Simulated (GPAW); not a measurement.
# ZrIn (P1) in GPAW: single point with PBE

Aim: the single point of ZrIn with PBE.

Program: GPAW 26.7.0. These are calculated values, not measurements. Logs are shortened: lines on timing, memory, paths and dates and some standing lists are left out, and cuts for length are marked. The log counts tension as positive stress, the text compression.

## 1. The cell of the first run

The typed cell holds 2 atoms: a = 5.452 Å, b = 5.452 Å, c = 5.452 Å, α = 34.54°, β = 34.54°, γ = 34.54°.

The cell comes from a database or a generator and needn't be the stable form of this composition.

## 2. Single point, PBE (atoms moved at random, drawn with an rms of 0.05 Å)

run.py

```python
from ase.dft.bandgap import bandgap
from ase.io import read, write
from ase.units import GPa
from gpaw import GPAW, PW

atoms = read('ZrIn.xyz')

calc = GPAW(mode=PW(600),
            xc='PBE',
            kpts={'size': (10, 10, 10), 'gamma': True},
            occupations={'name': 'fermi-dirac', 'width': 0.05},
            nbands=24,
            convergence={'density': 1e-05, 'energy': 1e-05},
            maxiter=150,
            txt='gpaw.txt')
atoms.calc = calc
energy = atoms.get_potential_energy()
forces = atoms.get_forces()
stress = atoms.get_stress()
calc.write('gs.gpw')
write('result.traj', atoms)
print(f'Energy: {energy:.6f} eV')
print('Forces (eV/A):')
print(forces.round(4))
print('Stress (GPa):', (stress / GPa).round(3))
print('Fermi level:', round(calc.get_fermi_level(), 4), 'eV')
print(f'Gap: {bandgap(calc)[0]:.4f} eV, direct: {bandgap(calc, direct=True)[0]:.4f} eV')
```

ZrIn.xyz

```xyz
2
Lattice="1.6183000722 0.9343259823 5.1215826104 -1.6183000722 0.9343259823 5.1215826104 0.0000000000 -1.8686519646 5.1215826104" Properties=species:S:1:pos:R:3 pbc="T T T"
In     0.0014451420     -0.0359836966      0.0201790355
Zr     0.0285532865     -0.0262041065      7.7035516597
```

Potentials or basis: GPAW PAW data sets (gpaw-data 1.2.1), pw.

The run is started by

```
> OMP_NUM_THREADS=1 python run.py
```

gpaw.txt:

```text
__  _  _
 | _ |_)|_||  |
 |__||  | ||/\| - 26.7.0

Input parameters:
  mode=PW(ecut=600.0),
  convergence={'density': 1e-05, 'energy': 1e-05},
  kpts=MonkhorstPack(size=(10, 10, 10), gamma=True),
  maxiter=150,
  nbands=24,
  occupations=Occupations(name='fermi-dirac', width=0.05),
  xc=XC(name='PBE')

Diagonalizing LCAO Hamiltonian
Converting LCAO to pw mode

       Zr

       In

Atoms  # Å, Bohr magnetons
|   | symbol |        x |         y |        z |    initial magnetic moments |
|---|--------|----------|-----------|----------|-----------------------------|
| 0 |     In | 0.001445 | -0.035984 | 0.020179 | ( 0.0000,  0.0000,  0.0000) |
| 1 |     Zr | 0.028553 | -0.026204 | 7.703552 | ( 0.0000,  0.0000,  0.0000) |

Unit cell  # Å
| periodic |         x |         y |        z |  lengths |    angles |
|----------|-----------|-----------|----------|----------|-----------|
|      yes |  1.618300 |  0.934326 | 5.121583 | 5.451832 | 34.535333 |
|      yes | -1.618300 |  0.934326 | 5.121583 | 5.451832 | 34.535333 |
|      yes |  0.000000 | -1.868652 | 5.121583 | 5.451832 | 34.535333 |

Number of symmetries: 1
Symmetry operations  # r_c * U_cc + t_c -> r_c
|   | kind |            matrix            |
|---|------|------------------------------|
| 0 |  E   |  1, 0, 0,  0, 1, 0,  0, 0, 1 |

BZ-sampling:
  Number of BZ points: 1000
  Number of IBZ points: 504

  Monkhorst-Pack size: [10, 10, 10]
  Monkhorst-Pack shift: [0.05, 0.05, 0.05]

K-points  # in reciprocal-cell coordinates
|     |                                coordinates |     weight |
|-----|--------------------------------------------|------------|
|   0 | (  0.00000000,   0.00000000,   0.00000000) | 0.00100000 |
|   1 | (  0.00000000,   0.00000000,   0.10000000) | 0.00200000 |
|   2 | (  0.00000000,   0.00000000,   0.20000000) | 0.00200000 |
|   3 | (  0.00000000,   0.00000000,   0.30000000) | 0.00200000 |
|   4 | (  0.00000000,   0.00000000,   0.40000000) | 0.00200000 |
|   5 | (  0.00000000,   0.00000000,   0.50000000) | 0.00100000 |
|   6 | (  0.00000000,   0.10000000,  -0.40000000) | 0.00200000 |
|   7 | (  0.00000000,   0.10000000,  -0.30000000) | 0.00200000 |
|   8 | (  0.00000000,   0.10000000,  -0.20000000) | 0.00200000 |
|   9 | (  0.00000000,   0.10000000,  -0.10000000) | 0.00200000 |
| ... |                                            |            |
| 503 | (  0.50000000,   0.50000000,   0.50000000) | 0.00100000 |

Plane wave coefficients: 1577
Cutoff: 600.0 eV

Spin-components: 1 (collinear spins)
Bands:           24
Projectors:      12
Spin-degeneracy: 2
Datatype:        complex128

Parallelization:
  kpt:    1
  domain: 1
  band:   1

Density:
  Valence electrons: 25.0
  Components: 1
  Grid points: [32 32 32]
  Charge: 0.0  # |e|

Potential:
  Grid points: [32 32 32]

species:
  In:
    name:    Indium
    Z:       49.0
    valence: 13
    core:    36
    charge:  0.0  # [|e|]
    compensation charges:
      type: gauss
      rc: 0.36  # [Å]
      lmax: 2
    cutoffs:
      filter: 2.09  # [Å]
      core: 2.48  # [Å]
    projectors
    | kind |    occ | energy [eV] | rcut [Å] |
    |------|--------|-------------|----------|
    |   5s |  2.000 |      -8.203 |    1.185 |
    |   5p |  1.000 |      -2.521 |    1.244 |
    |   4d | 10.000 |     -18.629 |    1.148 |
    |    s |        |      19.008 |    1.185 |
    |    p |        |      24.691 |    1.244 |
    |    d |        |       8.583 |    1.148 |

    Using partial waves for In as LCAO basis

  Zr:
    name:    Zirconium
    Z:       40.0
    valence: 12
    core:    28
    charge:  0.0  # [|e|]
    compensation charges:
      type: gauss
      rc: 0.40  # [Å]
      lmax: 2
    cutoffs:
      filter: 2.39  # [Å]
      core: 1.59  # [Å]
    projectors
    | kind |    occ | energy [eV] | rcut [Å] |
    |------|--------|-------------|----------|
    |   4s |  2.000 |     -54.478 |    1.323 |
    |   5s |  2.000 |      -4.438 |    1.323 |
    |   4p |  6.000 |     -32.467 |    1.334 |
    |   5p |  0.000 |      -1.470 |    1.334 |
    |   4d |  2.000 |      -3.600 |    1.244 |
    |    d |        |      23.611 |    1.244 |

    Using partial waves for Zr as LCAO basis

Reference energy: -257868.990895  # eV

eigensolver:
  PPCG
  Converge bands: occupied
  niter=2

density mixing:
  MSR1-Mixer
  Pratt-step length: 0.05
  Maximum mixing coefficient: 0.75
  Old densities: 10
  SVD Regularization: 0.005
  Good broyden scale: 1.0
  Trust region scale: 1.0
  Backstep threshold: 4.0
  History deletion threshold: 6.0
  Fourier metric: weight=20.0, sigma=0.015

occupation numbers:
  Fermi-Dirac:
    width: 0.0500  # eV

poisson solver:
  ecut: 4800.0  # eV

xc functional:
  name: PBE with 2 nearest neighbor stencil

convergence criteria:
- Maximum integral of absolute [dens]ity change: 1e-05 electrons / valence electron
- Maximum [total energy] change in last 3 cyles: 1e-05 eV / valence electron
- Maximum integral of absolute [eigenst]ate change: 4e-08 eV^2 / valence electron
maximum number of iterations: 150

SCF iterations
|iter     | |      energy | eigst |  dens |
|---------|-|-------------|-------|-------|
|iter:   1| |  -10.928985 | -0.07 |       |
|iter:   2| |  -10.837481 | -2.22 | -1.33 |
|iter:   3| |  -10.564229 | -1.83 | -1.37 |
|iter:   4| |  -10.555076 | -2.74 | -1.86 |
|iter:   5| |  -10.556513 | -3.82 | -2.24 |
|iter:   6| |  -10.556064 | -4.43 | -2.65 |
|iter:   7| |  -10.556065 | -6.16 | -3.71 |
|iter:   8| |  -10.556066c| -6.95 | -4.18 |
|iter:   9| |  -10.556066c| -7.70c| -4.85 |
|iter:  10| |  -10.556066c| -8.30c| -5.86c|

Converged in 10 steps
Energy contributions relative to reference atoms: (reference = -257868.990895)

Energy contributions:
  Kinetic:          11.581900
  Coulomb:         -11.070317
  Zero:              0.536444
  External:          0.000000
  Xc:              -11.596738
  Entropy:          -0.014710
  Spinorbit:         0.000000
  ----------------------------
  Free energy:     -10.563420
  Extrapolated:    -10.556066

dipole moment: (0.117885, 12.167863, 17.590065)  # |e|*Ang

Fermi level: 8.651
Eigenvalues  # (at kpt = [0.000, 0.000, 0.000])
| band index |      eig [eV] | occ [0-2] |
|------------|---------------|-----------|
|          0 |       -40.206 |     2.000 |
|        ... |               |           |
|          4 |        -5.594 |     2.000 |
|          5 |        -5.594 |     2.000 |
|          6 |        -5.581 |     2.000 |
|          7 |        -5.305 |     2.000 |
|          8 |        -5.305 |     2.000 |
|          9 |        -0.028 |     2.000 |
|         10 |         6.261 |     2.000 |
|         11 |         7.191 |     2.000 |
|         12 |         9.933 |     0.000 |
|         13 |         9.933 |     0.000 |
|         14 |        11.893 |     0.000 |
|         15 |        11.893 |     0.000 |
|         16 |        13.264 |     0.000 |
|         17 |        18.664 |     0.000 |
|         18 |        18.665 |     0.000 |
|         19 |        19.004 |     0.000 |
|        ... |               |           |
|         23 |        24.018 |     0.000 |

No gap
No difference between direct/indirect transitions

Forces  # eV/Ang
|        x |        y |        z |
|----------|----------|----------|
|  0.03878 |  0.01399 |  0.00691 |  # In   0
| -0.03879 | -0.01399 | -0.00691 |  # Zr   1

Stress tensor  # eV/Ang^3
|        x |        y |        z |
|----------|----------|----------|
| 0.005908 | 0.000011 | 0.000041 |
| 0.000011 | 0.005895 | 0.000054 |
| 0.000041 | 0.000054 | 0.004547 |

# Writing to gs.gpw (mode='')
```

Run time: 8.8 min. Hardware: 1 thread of Arm Neoverse V1, shared host; peak memory 0.65 GiB.

Results:

| Quantity | Value |
| --- | --- |
| Free energy | -10.5634 eV |
| Pressure | -0.9 GPa |
| Largest force | 0.042 eV/Å |
| Band gap on the k mesh | none (metal or under the smearing width) |

Forces on the atoms (eV/Å):
```
In   0.039  0.014  0.007
Zr  -0.039 -0.014 -0.007
```

Stress tensor (GPa, compression positive):
```
-0.95  0.00 -0.01
 0.00 -0.94 -0.01
-0.01 -0.01 -0.73
```

Levels at points of the mesh, in eV from the Fermi level:
| k point | band 8 | band 9 | band 10 | band 11 | band 12 | band 13 | band 14 | band 15 | band 16 | band 17 |
| --- | --- | --- | --- | --- | --- | --- | --- | --- | --- | --- |
| (0.00, 0.00, 0.00) | -13.96 | -13.96 | -8.68 | -2.39 | -1.46 | 1.28 | 1.28 | 3.24 | 3.24 | 4.61 |
| (0.00, 0.00, 0.50) | -13.91 | -13.86 | -3.66 | -3.39 | -2.33 | -0.80 | 1.72 | 3.43 | 4.43 | 5.06 |
| (0.00, 0.50, 0.00) | -13.91 | -13.86 | -3.66 | -3.38 | -2.33 | -0.80 | 1.72 | 3.43 | 4.43 | 5.06 |
| (0.00, 0.50, 0.50) | -13.93 | -13.86 | -4.39 | -2.47 | -1.70 | 0.55 | 0.77 | 2.48 | 3.74 | 5.06 |
| (0.50, 0.00, 0.00) | -13.91 | -13.86 | -3.66 | -3.38 | -2.33 | -0.80 | 1.72 | 3.43 | 4.43 | 5.06 |
| (0.50, 0.00, 0.50) | -13.93 | -13.86 | -4.39 | -2.47 | -1.70 | 0.55 | 0.77 | 2.48 | 3.74 | 5.06 |
| (0.50, 0.50, 0.00) | -13.93 | -13.86 | -4.39 | -2.47 | -1.70 | 0.56 | 0.77 | 2.47 | 3.74 | 5.06 |
| (0.50, 0.50, 0.50) | -13.95 | -13.95 | -7.82 | -4.88 | -0.74 | 1.18 | 1.18 | 3.11 | 3.12 | 7.33 |

Caveat: the program warned that so skewed a cell can give wrong results.
